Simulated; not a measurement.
# TeH₂ with CS₂: structure and interaction energy, part 3 of 4

Gaussian basis. The steps go on from the part before.

## (12) revPBE-D4/def2-TZVPPD

The inputs:

ab/in.yaml

```yaml
crystal:
  periodic: [false, false, false]
  atoms:
    - {symbol: Te, position_ang: [0.021886, -0.861357, -1.719813]}
    - {symbol: H, position_ang: [-0.403120, -0.315530, -3.226488]}
    - {symbol: H, position_ang: [0.318199, 0.691853, -1.230956]}
    - {symbol: S, position_ang: [1.128617, -0.911410, 1.915724]}
    - {symbol: C, position_ang: [0.020136, 0.162012, 2.062292]}
    - {symbol: S, position_ang: [-1.085718, 1.234330, 2.199142]}
basis:
  gaussian: {orbitals: "def2-TZVPPD.json"}
hamiltonian: {xc: {name: revPBE}, dispersion: d4}
```

a/in.yaml

```yaml
crystal:
  periodic: [false, false, false]
  atoms:
    - {symbol: Te, position_ang: [0.021886, -0.861357, -1.719813]}
    - {symbol: H, position_ang: [-0.403120, -0.315530, -3.226488]}
    - {symbol: H, position_ang: [0.318199, 0.691853, -1.230956]}
basis:
  gaussian:
    orbitals: "def2-TZVPPD.json"
    ghost_atoms:
      - {symbol: S, position_ang: [1.128617, -0.911410, 1.915724]}
      - {symbol: C, position_ang: [0.020136, 0.162012, 2.062292]}
      - {symbol: S, position_ang: [-1.085718, 1.234330, 2.199142]}
hamiltonian: {xc: {name: revPBE}, dispersion: d4}
```

b/in.yaml

```yaml
crystal:
  periodic: [false, false, false]
  atoms:
    - {symbol: S, position_ang: [1.128617, -0.911410, 1.915724]}
    - {symbol: C, position_ang: [0.020136, 0.162012, 2.062292]}
    - {symbol: S, position_ang: [-1.085718, 1.234330, 2.199142]}
basis:
  gaussian:
    orbitals: "def2-TZVPPD.json"
    ghost_atoms:
      - {symbol: Te, position_ang: [0.021886, -0.861357, -1.719813]}
      - {symbol: H, position_ang: [-0.403120, -0.315530, -3.226488]}
      - {symbol: H, position_ang: [0.318199, 0.691853, -1.230956]}
hamiltonian: {xc: {name: revPBE}, dispersion: d4}
```

The same command starts each run, in its folder.

Command:

```sh
$ dft run in.yaml --threads 4 --pin off --events-out ev --progress --plain --max-ram 9574MiB
```

ab printed, cut to the lines that bear on the results:

```text
Functional definition: revPBE
  name "revPBE"
  cite "Zhang & Yang, Phys. Rev. Lett. 80, 890 (1998) doi:10.1103/PhysRevLett.80.890"
  cite "Perdew, Burke & Ernzerhof, Phys. Rev. Lett. 77, 3865 (1996) doi:10.1103/PhysRevLett.77.3865"
[...]
1377 factors; their error is unknown
[...]
mean field -30031.73707248 eV, -1103.6459811712 hartree, gradient 7.6e-5 eV, S^2 0.000000; 0 other end points of the search recorded, 0 dependent functions left out
reference -30031.73716397 eV, -1103.6459845332 hartree; 32, 32 occupied and 200, 200 virtual orbitals, 1377 factors
Total energy: -30032.17934628 eV, -1103.6622344335 hartree
```

Output in a, cut to the lines that bear on the results:

```text
[... 4 set-up lines as earlier in the session ...]
[...]
1353 factors; their error is unknown
[...]
mean field -7326.89740949 eV, -269.2585134493 hartree, gradient 3.9e-5 eV, S^2 0.000000; 0 other end points of the search recorded, 0 dependent functions left out
reference -7326.89747653 eV, -269.2585159129 hartree; 13, 13 occupied and 219, 219 virtual orbitals, 1353 factors
Total energy: -7326.97698909 eV, -269.2614379457 hartree
```

Log of b, cut to the lines that bear on the results:

```text
[... 4 set-up lines as earlier in the session ...]
[...]
1244 factors; their error is unknown
[...]
mean field -22704.88644849 eV, -834.3891870572 hartree, gradient 5.3e-5 eV, S^2 0.000000; 0 other end points of the search recorded, 0 dependent functions left out
reference -22704.88652566 eV, -834.3891898931 hartree; 19, 19 occupied and 213, 213 virtual orbitals, 1244 factors
Total energy: -22705.10622183 eV, -834.3972635786 hartree
```

They took 1.7 s (ab), 1.2 s (a), 1.4 s (b) on 4 threads of Intel Xeon Platinum 8375C at 2.90GHz, shared host.

E(ab) − E(a) − E(b) = -96 meV.

## (13) B97M-V/def2-TZVPPD

Each input of step 12 (ab, a, b) changes in the same lines:

```diff
-hamiltonian: {xc: {name: revPBE}, dispersion: d4}
+hamiltonian: {xc: {name: B97M-V}}
```

Each run has its own folder and the same command.

Command:

```sh
$ dft run in.yaml --threads 4 --pin off --events-out ev --progress --plain --max-ram 9574MiB
```

ab printed, cut to the lines that bear on the results:

```text
Functional definition: B97M-V
  name "B97M-V"
  cite "Mardirossian & Head-Gordon, J. Chem. Phys. 142, 074111 (2015) doi:10.1063/1.4907719"
[... 2 set-up lines as earlier in the session ...]
  # Of w^i u^j: cxij and so on, Table III.
[...]
  gx(w, u) = cx00 + cx01*u + cx02*u^2 + (cx10 + cx11*u)*w
[...]
  gos(w, u) = cos00 + cos01*u + cos03*u^3 + cos10*w + cos32*w^3*u^2
[...]
      + integral(e_c_pw_mod_opposite_spin*gos(b97_w_opposite, b97_u_opposite)) + vv10(b, c)
1377 factors; their error is unknown
[...]
mean field -30028.84750060 eV, -1103.5397913633 hartree, gradient 5.6e-5 eV, S^2 0.000000; 0 other end points of the search recorded, 0 dependent functions left out
reference -30028.84760437 eV, -1103.5397951765 hartree; 32, 32 occupied and 200, 200 virtual orbitals, 1377 factors
Total energy: -30028.84760437 eV, -1103.5397951765 hartree
```

Output in a, cut to the lines that bear on the results:

```text
[... 5 set-up lines as earlier in the session ...]
  # Of w^i u^j: cxij and so on, Table III.
[...]
  gx(w, u) = cx00 + cx01*u + cx02*u^2 + (cx10 + cx11*u)*w
[...]
  gos(w, u) = cos00 + cos01*u + cos03*u^3 + cos10*w + cos32*w^3*u^2
[...]
      + integral(e_c_pw_mod_opposite_spin*gos(b97_w_opposite, b97_u_opposite)) + vv10(b, c)
1353 factors; their error is unknown
[...]
mean field -7325.36341433 eV, -269.2021401671 hartree, gradient 5.1e-5 eV, S^2 0.000000; 0 other end points of the search recorded, 0 dependent functions left out
reference -7325.36348920 eV, -269.2021429184 hartree; 13, 13 occupied and 219, 219 virtual orbitals, 1353 factors
Total energy: -7325.36348920 eV, -269.2021429184 hartree
```

Log of b, cut to the lines that bear on the results:

```text
[... 5 set-up lines as earlier in the session ...]
  # Of w^i u^j: cxij and so on, Table III.
[...]
  gx(w, u) = cx00 + cx01*u + cx02*u^2 + (cx10 + cx11*u)*w
[...]
  gos(w, u) = cos00 + cos01*u + cos03*u^3 + cos10*w + cos32*w^3*u^2
[...]
      + integral(e_c_pw_mod_opposite_spin*gos(b97_w_opposite, b97_u_opposite)) + vv10(b, c)
1244 factors; their error is unknown
[...]
mean field -22703.40996767 eV, -834.3349273878 hartree, gradient 3.1e-5 eV, S^2 0.000000; 0 other end points of the search recorded, 0 dependent functions left out
reference -22703.41005461 eV, -834.3349305829 hartree; 19, 19 occupied and 213, 213 virtual orbitals, 1244 factors
Total energy: -22703.41005461 eV, -834.3349305829 hartree
```

Wall times: 5 s (ab), 3.3 s (a), 3.8 s (b) on 4 threads of Intel Xeon Platinum 8375C at 2.90GHz, shared host.

Interaction energy, ab − a − b: -74 meV.

## (14) HSE06-D4/def2-TZVPPD

Each input of step 13 (ab, a, b) changes in the same lines:

```diff
-hamiltonian: {xc: {name: B97M-V}}
+hamiltonian: {xc: hse06, dispersion: d4}
```

The same command starts each run, in its folder.

Command:

```sh
$ dft run in.yaml --threads 4 --pin off --events-out ev --progress --plain --max-ram 9574MiB
```

Output in ab, cut to the lines that bear on the results:

```text
Functional definition: HSE06
  name "HSE06"
  cite "Heyd, Scuseria & Ernzerhof, J. Chem. Phys. 118, 8207 (2003) doi:10.1063/1.1564060"
  cite "Krukau, Vydrov, Izmaylov & Scuseria, J. Chem. Phys. 125, 224106 (2006) doi:10.1063/1.2404663"
  cite "Heyd & Scuseria, J. Chem. Phys. 120, 7274 (2004) doi:10.1063/1.1668634"
  cite "Ernzerhof & Perdew, J. Chem. Phys. 109, 3313 (1998) doi:10.1063/1.476928"
[...]
1481 factors; their error is unknown
108 factors; integrals over basis functions are off by at most 3.5e-5 eV
[...]
mean field -30025.27717429 eV, -1103.4085842914 hartree, gradient 8.1e-5 eV, S^2 0.000000; 0 other end points of the search recorded, 0 dependent functions left out
reference -30025.27724191 eV, -1103.4085867765 hartree; 32, 32 occupied and 200, 200 virtual orbitals, 1481 factors
Total energy: -30025.42878898 eV, -1103.4141560286 hartree
```

Log of a, cut to the lines that bear on the results:

```text
[... 6 set-up lines as earlier in the session ...]
[...]
1381 factors; their error is unknown
108 factors; integrals over basis functions are off by at most 2.8e-5 eV
[...]
mean field -7325.77304613 eV, -269.2171938579 hartree, gradient 2.6e-5 eV, S^2 0.000000; 0 other end points of the search recorded, 0 dependent functions left out
reference -7325.77309169 eV, -269.2171955324 hartree; 13, 13 occupied and 219, 219 virtual orbitals, 1381 factors
Total energy: -7325.79128236 eV, -269.2178640271 hartree
```

b printed, cut to the lines that bear on the results:

```text
[... 6 set-up lines as earlier in the session ...]
[...]
1320 factors; their error is unknown
99 factors; integrals over basis functions are off by at most 3.2e-5 eV
[...]
mean field -22699.48698716 eV, -834.1907605133 hartree, gradient 2.8e-5 eV, S^2 0.000000; 0 other end points of the search recorded, 0 dependent functions left out
reference -22699.48704706 eV, -834.1907627144 hartree; 19, 19 occupied and 213, 213 virtual orbitals, 1320 factors
Total energy: -22699.54773860 eV, -834.1929930873 hartree
```

Times: 2.6 s (ab), 1.7 s (a), 2.2 s (b) on 4 threads of Intel Xeon Platinum 8375C at 2.90GHz, shared host; peak memory 0.55 GiB.

E(ab) − E(a) − E(b) = -90 meV.

## (15) CCSD(T)/def2-TZVPPD

Each input of step 14 (ab, a, b) changes in the same lines:

```diff
-hamiltonian: {xc: hse06, dispersion: d4}
+correlation: {method: ccsd_t}
```

Each run has its own folder and the same command.

Command:

```sh
$ dft run in.yaml --threads 4 --pin off --events-out ev --progress --plain --max-ram 9574MiB
```

ab printed, cut to the lines that bear on the results:

```text
Functional definition: HF
  name "HF"
  cite "Fock, Z. Phys. 61, 126 (1930) doi:10.1007/BF01340294"
[... 1 set-up line as earlier in the session ...]
[...]
1529 factors; integrals over basis functions are off by at most 8.5e-4 eV
[...]
mean field -29962.75450924 eV, -1101.1109187300 hartree, gradient 2.0e-6 eV, S^2 0.000000; 0 other end points of the search recorded, 0 dependent functions left out
15 core orbitals not correlated: weight in the atoms' cores, before any rotation towards them, 1.000 or more for the frozen orbitals, at most 0.000 for the correlated occupied ones
reference -29962.75450924 eV, -1101.1109187300 hartree; 17, 17 occupied and 200, 200 virtual orbitals, 1529 factors
second order -26.73535104 eV of doubles, -0.00000000 eV of singles
cycle   1  -25.76983038 eV  change    9.7e-1 eV  update   1.5e-1
[...]
cycle  10  -26.70787901 eV  change   -1.3e-5 eV  update   7.8e-6
perturbative correction -1.26475047 eV, -0.0464787224 hartree
Total energy: -29990.72713871 eV, -1102.1388939026 hartree
```

Log of a, cut to the lines that bear on the results:

```text
[... 4 set-up lines as earlier in the session ...]
[...]
1531 factors; integrals over basis functions are off by at most 8.4e-4 eV
[...]
mean field -7296.83597124 eV, -268.1537759701 hartree, gradient 2.4e-6 eV, S^2 0.000000; 0 other end points of the search recorded, 0 dependent functions left out
4 core orbitals not correlated: weight in the atoms' cores, before any rotation towards them, 1.000 or more for the frozen orbitals, at most 0.000 for the correlated occupied ones
reference -7296.83597124 eV, -268.1537759701 hartree; 9, 9 occupied and 219, 219 virtual orbitals, 1531 factors
second order -13.06485977 eV of doubles, -0.00000000 eV of singles
cycle   1  -12.43020650 eV  change    6.3e-1 eV  update   7.2e-2
[...]
cycle  10  -12.76681153 eV  change    3.7e-6 eV  update   2.4e-6
perturbative correction -0.27958872 eV, -0.0102746958 hartree
Total energy: -7309.88237149 eV, -268.6332223361 hartree
```

Log of b, cut to the lines that bear on the results:

```text
[... 4 set-up lines as earlier in the session ...]
[...]
1359 factors; integrals over basis functions are off by at most 9.5e-4 eV
[...]
mean field -22665.97598999 eV, -832.9592540818 hartree, gradient 1.5e-6 eV, S^2 0.000000; 0 other end points of the search recorded, 0 dependent functions left out
11 core orbitals not correlated: weight in the atoms' cores, before any rotation towards them, 1.000 or more for the frozen orbitals, at most 0.000 for the correlated occupied ones
reference -22665.97598999 eV, -832.9592540818 hartree; 8, 8 occupied and 213, 213 virtual orbitals, 1359 factors
second order -13.51384696 eV of doubles, -0.00000000 eV of singles
cycle   1  -13.25484679 eV  change    2.6e-1 eV  update   1.3e-1
[...]
cycle   9  -13.84513433 eV  change   -9.7e-6 eV  update   1.5e-5
perturbative correction -0.96432347 eV, -0.0354382337 hartree
Total energy: -22680.78544779 eV, -833.5034916177 hartree
```

Wall times: 68 s (ab), 24 s (a), 22 s (b) on 4 threads of Intel Xeon Platinum 8375C at 2.90GHz, shared host; peak memory 4.2 GiB.

E(ab) − E(a) − E(b) = -59 meV.

## (16) MP2/def2-QZVPPD

Edit ab/in.yaml of step 15 so:

```diff
@@ -10,3 +10,3 @@
 basis:
-  gaussian: {orbitals: "def2-TZVPPD.json"}
-correlation: {method: ccsd_t}
+  gaussian: {orbitals: "def2-QZVPPD.json"}
+correlation: {method: mp2}
```

Edit a/in.yaml of step 15 so:

```diff
@@ -8,3 +8,3 @@
   gaussian:
-    orbitals: "def2-TZVPPD.json"
+    orbitals: "def2-QZVPPD.json"
     ghost_atoms:
@@ -13,2 +13,2 @@
       - {symbol: S, position_ang: [-1.085718, 1.234330, 2.199142]}
-correlation: {method: ccsd_t}
+correlation: {method: mp2}
```

Edit b/in.yaml of step 15 so:

```diff
@@ -8,3 +8,3 @@
   gaussian:
-    orbitals: "def2-TZVPPD.json"
+    orbitals: "def2-QZVPPD.json"
     ghost_atoms:
@@ -13,2 +13,2 @@
       - {symbol: H, position_ang: [0.318199, 0.691853, -1.230956]}
-correlation: {method: ccsd_t}
+correlation: {method: mp2}
```

Each run has its own folder and the same command.

Command:

```sh
$ dft run in.yaml --threads 4 --pin off --events-out ev --progress --plain --max-ram 9574MiB
```

Log of ab, cut to the lines that bear on the results:

```text
[... 4 set-up lines as earlier in the session ...]
[...]
2273 factors; integrals over basis functions are off by at most 1.0e-3 eV
[...]
mean field -29963.42053791 eV, -1101.1353948324 hartree, gradient 1.8e-6 eV, S^2 0.000000; 0 other end points of the search recorded, 0 dependent functions left out
15 core orbitals not correlated: weight in the atoms' cores, before any rotation towards them, 1.000 or more for the frozen orbitals, at most 0.000 for the correlated occupied ones
reference -29963.42053791 eV, -1101.1353948324 hartree; 17, 17 occupied and 346, 346 virtual orbitals, 2273 factors
second order -32.05250943 eV of doubles, -0.00000000 eV of singles
Total energy: -29995.47304734 eV, -1102.3133028280 hartree
```

a printed, cut to the lines that bear on the results:

```text
[... 4 set-up lines as earlier in the session ...]
[...]
2271 factors; integrals over basis functions are off by at most 1.0e-3 eV
[...]
mean field -7296.88602371 eV, -268.1556153645 hartree, gradient 2.0e-6 eV, S^2 0.000000; 0 other end points of the search recorded, 0 dependent functions left out
4 core orbitals not correlated: weight in the atoms' cores, before any rotation towards them, 1.000 or more for the frozen orbitals, at most 0.000 for the correlated occupied ones
reference -7296.88602371 eV, -268.1556153645 hartree; 9, 9 occupied and 365, 365 virtual orbitals, 2271 factors
second order -17.37576048 eV of doubles, -0.00000000 eV of singles
Total energy: -7314.26178419 eV, -268.7941627842 hartree
```

b printed, cut to the lines that bear on the results:

```text
[... 4 set-up lines as earlier in the session ...]
[...]
2251 factors; integrals over basis functions are off by at most 1.0e-3 eV
[...]
mean field -22666.59072227 eV, -832.9818450765 hartree, gradient 2.2e-6 eV, S^2 0.000000; 0 other end points of the search recorded, 0 dependent functions left out
11 core orbitals not correlated: weight in the atoms' cores, before any rotation towards them, 1.000 or more for the frozen orbitals, at most 0.000 for the correlated occupied ones
reference -22666.59072227 eV, -832.9818450765 hartree; 8, 8 occupied and 359, 359 virtual orbitals, 2251 factors
second order -14.50491538 eV of doubles, -0.00000000 eV of singles
Total energy: -22681.09563765 eV, -833.5148908849 hartree
```

Wall times: 11 s (ab), 7 s (a), 9.5 s (b) on 4 threads of Intel Xeon Platinum 8375C at 2.90GHz, shared host; peak memory 1.7 GiB.

Interaction energy, ab − a − b: -116 meV.

## (17) SPW92/def2-SVP

Edit ab/in.yaml of step 16 so:

```diff
@@ -10,3 +10,3 @@
 basis:
-  gaussian: {orbitals: "def2-QZVPPD.json"}
-correlation: {method: mp2}
+  gaussian: {orbitals: def2-SVP}
+hamiltonian: {xc: lda}
```

Edit a/in.yaml of step 16 so:

```diff
@@ -8,3 +8,3 @@
   gaussian:
-    orbitals: "def2-QZVPPD.json"
+    orbitals: def2-SVP
     ghost_atoms:
@@ -13,2 +13,2 @@
       - {symbol: S, position_ang: [-1.085718, 1.234330, 2.199142]}
-correlation: {method: mp2}
+hamiltonian: {xc: lda}
```

Edit b/in.yaml of step 16 so:

```diff
@@ -8,3 +8,3 @@
   gaussian:
-    orbitals: "def2-QZVPPD.json"
+    orbitals: def2-SVP
     ghost_atoms:
@@ -13,2 +13,2 @@
       - {symbol: H, position_ang: [0.318199, 0.691853, -1.230956]}
-correlation: {method: mp2}
+hamiltonian: {xc: lda}
```

Each run has its own folder and the same command.

Command:

```sh
$ dft run in.yaml --threads 4 --pin off --events-out ev --progress --plain --max-ram 9574MiB
```

Log of ab, cut to the lines that bear on the results:

```text
Functional definition: SPW92
  name "SPW92"
  cite "Dirac, Proc. Camb. Phil. Soc. 26, 376 (1930) doi:10.1017/S0305004100016108"
  cite "Slater, Phys. Rev. 81, 385 (1951) doi:10.1103/PhysRev.81.385"
  cite "Perdew & Wang, Phys. Rev. B 45, 13244 (1992) doi:10.1103/PhysRevB.45.13244"
[...]
1004 factors; their error is unknown
[...]
mean field -29930.26933008 eV, -1099.9171104153 hartree, gradient 3.9e-5 eV, S^2 0.000000; 0 other end points of the search recorded, 0 dependent functions left out
reference -29930.26935721 eV, -1099.9171114123 hartree; 32, 32 occupied and 54, 54 virtual orbitals, 1004 factors
Total energy: -29930.26935721 eV, -1099.9171114123 hartree
```

Output in a, cut to the lines that bear on the results:

```text
[... 5 set-up lines as earlier in the session ...]
[...]
810 factors; their error is unknown
[...]
mean field -7313.88221674 eV, -268.7802139376 hartree, gradient 6.5e-5 eV, S^2 0.000000; 0 other end points of the search recorded, 0 dependent functions left out
reference -7313.88224413 eV, -268.7802149442 hartree; 13, 13 occupied and 73, 73 virtual orbitals, 810 factors
Total energy: -7313.88224413 eV, -268.7802149442 hartree
```

Output in b, cut to the lines that bear on the results:

```text
[... 5 set-up lines as earlier in the session ...]
[...]
837 factors; their error is unknown
[...]
mean field -22616.28540656 eV, -831.1331588222 hartree, gradient 6.4e-5 eV, S^2 0.000000; 0 other end points of the search recorded, 0 dependent functions left out
reference -22616.28543284 eV, -831.1331597880 hartree; 19, 19 occupied and 67, 67 virtual orbitals, 837 factors
Total energy: -22616.28543284 eV, -831.1331597880 hartree
```

They took 0.35 s (ab), 0.25 s (a), 0.35 s (b) on 4 threads of Intel Xeon Platinum 8375C at 2.90GHz, shared host.

Interaction energy, ab − a − b: -102 meV.

## (18) PBE-D4/def2-SVP

Each input of step 17 (ab, a, b) changes in the same lines:

```diff
-hamiltonian: {xc: lda}
+hamiltonian: {xc: pbe, dispersion: d4}
```

Each run has its own folder and the same command.

Command:

```sh
$ dft run in.yaml --threads 4 --pin off --events-out ev --progress --plain --max-ram 9574MiB
```

Output in ab, cut to the lines that bear on the results:

```text
[... 4 set-up lines as earlier in the session ...]
[...]
1004 factors; their error is unknown
[...]
mean field -30014.70283871 eV, -1103.0199846262 hartree, gradient 3.6e-5 eV, S^2 0.000000; 0 other end points of the search recorded, 0 dependent functions left out
reference -30014.70286744 eV, -1103.0199856822 hartree; 32, 32 occupied and 54, 54 virtual orbitals, 1004 factors
Total energy: -30014.88348558 eV, -1103.0266232764 hartree
```

a printed, cut to the lines that bear on the results:

```text
[... 4 set-up lines as earlier in the session ...]
[...]
810 factors; their error is unknown
[...]
mean field -7324.88448310 eV, -269.1845397688 hartree, gradient 3.7e-5 eV, S^2 0.000000; 0 other end points of the search recorded, 0 dependent functions left out
reference -7324.88451223 eV, -269.1845408395 hartree; 13, 13 occupied and 73, 73 virtual orbitals, 810 factors
Total energy: -7324.90845249 eV, -269.1854206279 hartree
```

Log of b, cut to the lines that bear on the results:

```text
[... 4 set-up lines as earlier in the session ...]
[...]
837 factors; their error is unknown
[...]
mean field -22689.80501538 eV, -833.8349546130 hartree, gradient 6.6e-5 eV, S^2 0.000000; 0 other end points of the search recorded, 0 dependent functions left out
reference -22689.80504326 eV, -833.8349556375 hartree; 19, 19 occupied and 67, 67 virtual orbitals, 837 factors
Total energy: -22689.88212506 eV, -833.8377883414 hartree
```

Times: 0.45 s (ab), 0.35 s (a), 0.45 s (b) on 4 threads of Intel Xeon Platinum 8375C at 2.90GHz, shared host.

Interaction energy, ab − a − b: -93 meV.

## (19) PBE0-D4/def2-SVP

Each input of step 18 (ab, a, b) changes in the same lines:

```diff
-hamiltonian: {xc: pbe, dispersion: d4}
+hamiltonian: {xc: pbe0, dispersion: d4}
```

The same command starts each run, in its folder.

Command:

```sh
$ dft run in.yaml --threads 4 --pin off --events-out ev --progress --plain --max-ram 9574MiB
```

Output in ab, cut to the lines that bear on the results:

```text
[... 5 set-up lines as earlier in the session ...]
[...]
904 factors; integrals over basis functions are off by at most 1.1e-3 eV
[...]
mean field -30016.73933136 eV, -1103.0948243510 hartree, gradient 3.9e-5 eV, S^2 0.000000; 0 other end points of the search recorded, 0 dependent functions left out
reference -30016.73935292 eV, -1103.0948251432 hartree; 32, 32 occupied and 54, 54 virtual orbitals, 904 factors
Total energy: -30016.89838002 eV, -1103.1006692812 hartree
```

Log of a, cut to the lines that bear on the results:

```text
[... 5 set-up lines as earlier in the session ...]
[...]
847 factors; their error is unknown
[...]
mean field -7325.46417057 eV, -269.2058428906 hartree, gradient 1.1e-5 eV, S^2 0.000000; 0 other end points of the search recorded, 0 dependent functions left out
reference -7325.46419228 eV, -269.2058436882 hartree; 13, 13 occupied and 73, 73 virtual orbitals, 847 factors
Total energy: -7325.48380664 eV, -269.2065645027 hartree
```

b printed, cut to the lines that bear on the results:

```text
[... 5 set-up lines as earlier in the session ...]
[...]
843 factors; their error is unknown
[...]
mean field -22691.26156023 eV, -833.8884816489 hartree, gradient 4.0e-5 eV, S^2 0.000000; 0 other end points of the search recorded, 0 dependent functions left out
reference -22691.26158095 eV, -833.8884824102 hartree; 19, 19 occupied and 67, 67 virtual orbitals, 843 factors
Total energy: -22691.32616063 eV, -833.8908556698 hartree
```

Wall times: 0.8 s (ab), 0.45 s (a), 0.45 s (b) on 4 threads of Intel Xeon Platinum 8375C at 2.90GHz, shared host.

Interaction energy, ab − a − b: -88 meV.

(Continued in part 4 of 4.)
